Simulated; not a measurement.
## Molecular dynamics of ZrO$_{2}$

Input:

```yaml
accuracy: low
crystal:
  lattice:
    - [-3.771859, -3.771859, 0.0]
    - [3.771859, -3.771859, 0.0]
    - [0.0, 0.0, 5.474341]
  atoms:
    - { symbol: Zr, position: [0.48858048, 0.51071952, -0.12525136] }
    - { symbol: Zr, position: [0.01685058, 0.48368506, 0.38946442] }
    - { symbol: O, position: [0.29461133, 0.28636801, 0.12996739] }
    - { symbol: O, position: [0.19878598, 0.16492667, 0.66613202] }
    - { symbol: O, position: [0.33562746, 0.68184263, 0.59470318] }
    - { symbol: O, position: [0.24900823, 0.79024294, 0.12830404] }
    - { symbol: Zr, position: [0.00123574, 0.02168089, -0.01378068] }
    - { symbol: Zr, position: [0.4246231, -0.00710682, 0.39170602] }
    - { symbol: O, position: [0.74636517, 0.83467959, 0.38074828] }
    - { symbol: O, position: [0.76374665, 0.81494825, 0.84355873] }
    - { symbol: O, position: [0.70220813, 0.30076056, 0.60368252] }
    - { symbol: O, position: [0.85744505, 0.35547315, 0.1246334] }
basis:
  ecutwfc: 420.0
kpoints:
  mp_grid: { grid: [2, 2, 2] }
hamiltonian:
  xc: pbesol
  pseudopotentials: { kind: paw, paw: { folder: soft_1 } }
scf:
  occupations: { method: fermi_dirac, width: 0.24 }
  lower_state_search: "off"
md:
  timestep: 1
  n_steps: 300
  ensemble: npt_langevin
  temperature: 1960.0
  initial_velocities: maxwell_boltzmann
  seed: 272329
  friction: 0.005
  pressure: 1.0
  fix_cell: [angles]
```

Launched with:

```bash
$ dft run input.yaml --threads 1 --pin off --max-ram 3072MiB --backend cpu --events-out ev --progress --plain --runs-dir out
```

It goes on from the last frame of an earlier run, with new velocities.

Output, in part (step lines):

```
md step     0: t =     0.00 fs  T =  1796.7 K  F+E_penalty+E_count = -21017.87815856 eV  E_kin = 2.786846 eV  conserved = -21014.97176373 eV  P_inst = -4.0669 GPa  V = 155.7660 Å³  selection 1  (10 SCF iters)
md step     1: t =     1.00 fs  T =  1794.4 K  F+E_penalty+E_count = -21017.88147622 eV  E_kin = 2.783317 eV  conserved = -21014.97190072 eV  P_inst = -4.0348 GPa  V = 155.7553 Å³  selection 1  (9 SCF iters)
md step     2: t =     2.00 fs  T =  1738.9 K  F+E_penalty+E_count = -21017.88220338 eV  E_kin = 2.697276 eV  conserved = -21014.97121961 eV  P_inst = -4.0339 GPa  V = 155.7153 Å³  selection 1  (9 SCF iters)
md step     3: t =     3.00 fs  T =  1732.3 K  F+E_penalty+E_count = -21017.88160289 eV  E_kin = 2.686961 eV  conserved = -21014.97118825 eV  P_inst = -3.9772 GPa  V = 155.6532 Å³  selection 1  (9 SCF iters)
md step     4: t =     4.00 fs  T =  1788.8 K  F+E_penalty+E_count = -21017.87460056 eV  E_kin = 2.774718 eV  conserved = -21014.97137114 eV  P_inst = -3.8228 GPa  V = 155.5698 Å³  selection 1  (9 SCF iters)
md step     5: t =     5.00 fs  T =  1728.8 K  F+E_penalty+E_count = -21017.86564852 eV  E_kin = 2.681518 eV  conserved = -21014.97119584 eV  P_inst = -3.8200 GPa  V = 155.4805 Å³  selection 1  (6 SCF iters)
md step     6: t =     6.00 fs  T =  1775.9 K  F+E_penalty+E_count = -21017.86085027 eV  E_kin = 2.754684 eV  conserved = -21014.97117465 eV  P_inst = -3.7318 GPa  V = 155.3815 Å³  selection 1  (6 SCF iters)
md step     7: t =     7.00 fs  T =  1861.9 K  F+E_penalty+E_count = -21017.85390711 eV  E_kin = 2.888083 eV  conserved = -21014.97134042 eV  P_inst = -3.5556 GPa  V = 155.2565 Å³  selection 1  (6 SCF iters)
[... lines left out ...]
```

The steps, from the saved trajectory:

```
time (fs)  T (K)  potential energy less start (eV)  conserved less start (meV/atom)  P (GPa)  volume (Å³)
      0.0   1797                             0.000                             0.00     -4.1        155.8
     10.0   1880                             0.059                             0.08     -3.1        154.7
     20.0   2201                            -0.374                             0.05     -1.8        152.7
     30.0   2442                            -0.836                            -0.06      2.8        150.5
     40.0   1912                            -0.055                             0.21      6.5        148.8
     50.0   2248                            -0.504                             0.05      2.3        147.2
     60.0   2457                            -0.705                            -0.09     -3.2        146.6
     70.0   1541                             0.456                             0.34      0.0        145.5
     80.0   2361                            -1.166                             0.01      1.4        144.5
     90.0   3004                            -1.561                             0.12      4.0        144.4
    100.0   2952                            -1.459                             0.20      0.7        145.3
    110.0   3291                            -1.559                             0.12     -5.8        146.5
    120.0   2689                            -1.163                             0.29     -4.7        147.2
    130.0   2911                            -1.537                             0.15      0.9        147.0
    140.0   2517                            -1.323                             0.20      5.3        146.7
    150.0   2138                            -1.346                             0.18      1.4        146.8
    160.0   1558                            -0.924                             0.34     -4.5        147.3
    170.0   2194                            -0.969                             0.29     -5.2        147.1
    180.0   2453                            -1.724                             0.26     -5.5        146.0
    190.0   2684                            -2.184                             0.18     -3.4        144.2
    200.0   2266                            -1.723                             0.32      1.8        141.9
    210.0   2243                            -1.796                             0.26      3.7        139.6
    220.0   2360                            -1.568                             0.22      6.7        137.2
    230.0   2130                            -0.615                             0.28     11.5        135.7
    240.0   2143                            -0.565                             0.35      7.4        136.3
    250.0   3211                            -1.946                             0.19     -0.6        138.1
    260.0   3484                            -2.136                             0.05     -1.3        140.0
    270.0   2046                             0.270                             0.53      5.1        142.2
    280.0   2349                            -0.671                            -0.11     -1.7        146.1
    290.0   1800                             0.175                             0.28     -4.0        150.1
    300.0   2217                            -0.357                            -0.01     -7.2        152.9
```

All steps were run. The conserved energy stayed within 0.57 meV per atom of its start (net change -0.011 meV per atom), so the integration is sound. The mean temperature of the second half is 17 % above the set value. A run of 0.3 ps of so small a system gives no equilibrium averages. Limits of this set-up: coarse k mesh, PAW files made for another functional, low accuracy level. The cell's volume went from 156 to 153 Å³.

Mean squared displacements from the first frame to the last, about the centre of mass, the cell's change included: Zr 0.27 Å², O 0.98 Å².

Last frame:

```xyz
12
Lattice="-3.7790 -3.7790 0.0000 3.7228 -3.7228 0.0000 0.0000 0.0000 5.4356" Properties=species:S:1:pos:R:3
Zr 0.153 -3.411 0.448
Zr 2.230 -1.537 2.924
O -0.252 -1.278 1.630
O 0.504 -1.649 4.387
O 3.369 -2.926 3.913
O 1.945 -2.654 1.014
Zr 0.135 0.237 0.219
Zr -1.619 -2.010 3.024
O 0.357 -4.769 2.363
O 0.864 -5.162 5.346
O -1.262 -3.449 4.269
O -1.492 -3.834 1.442
```

Run time: 19 min on 1 thread of Arm Neoverse V1 (shared host), peak memory 0.46 GiB.
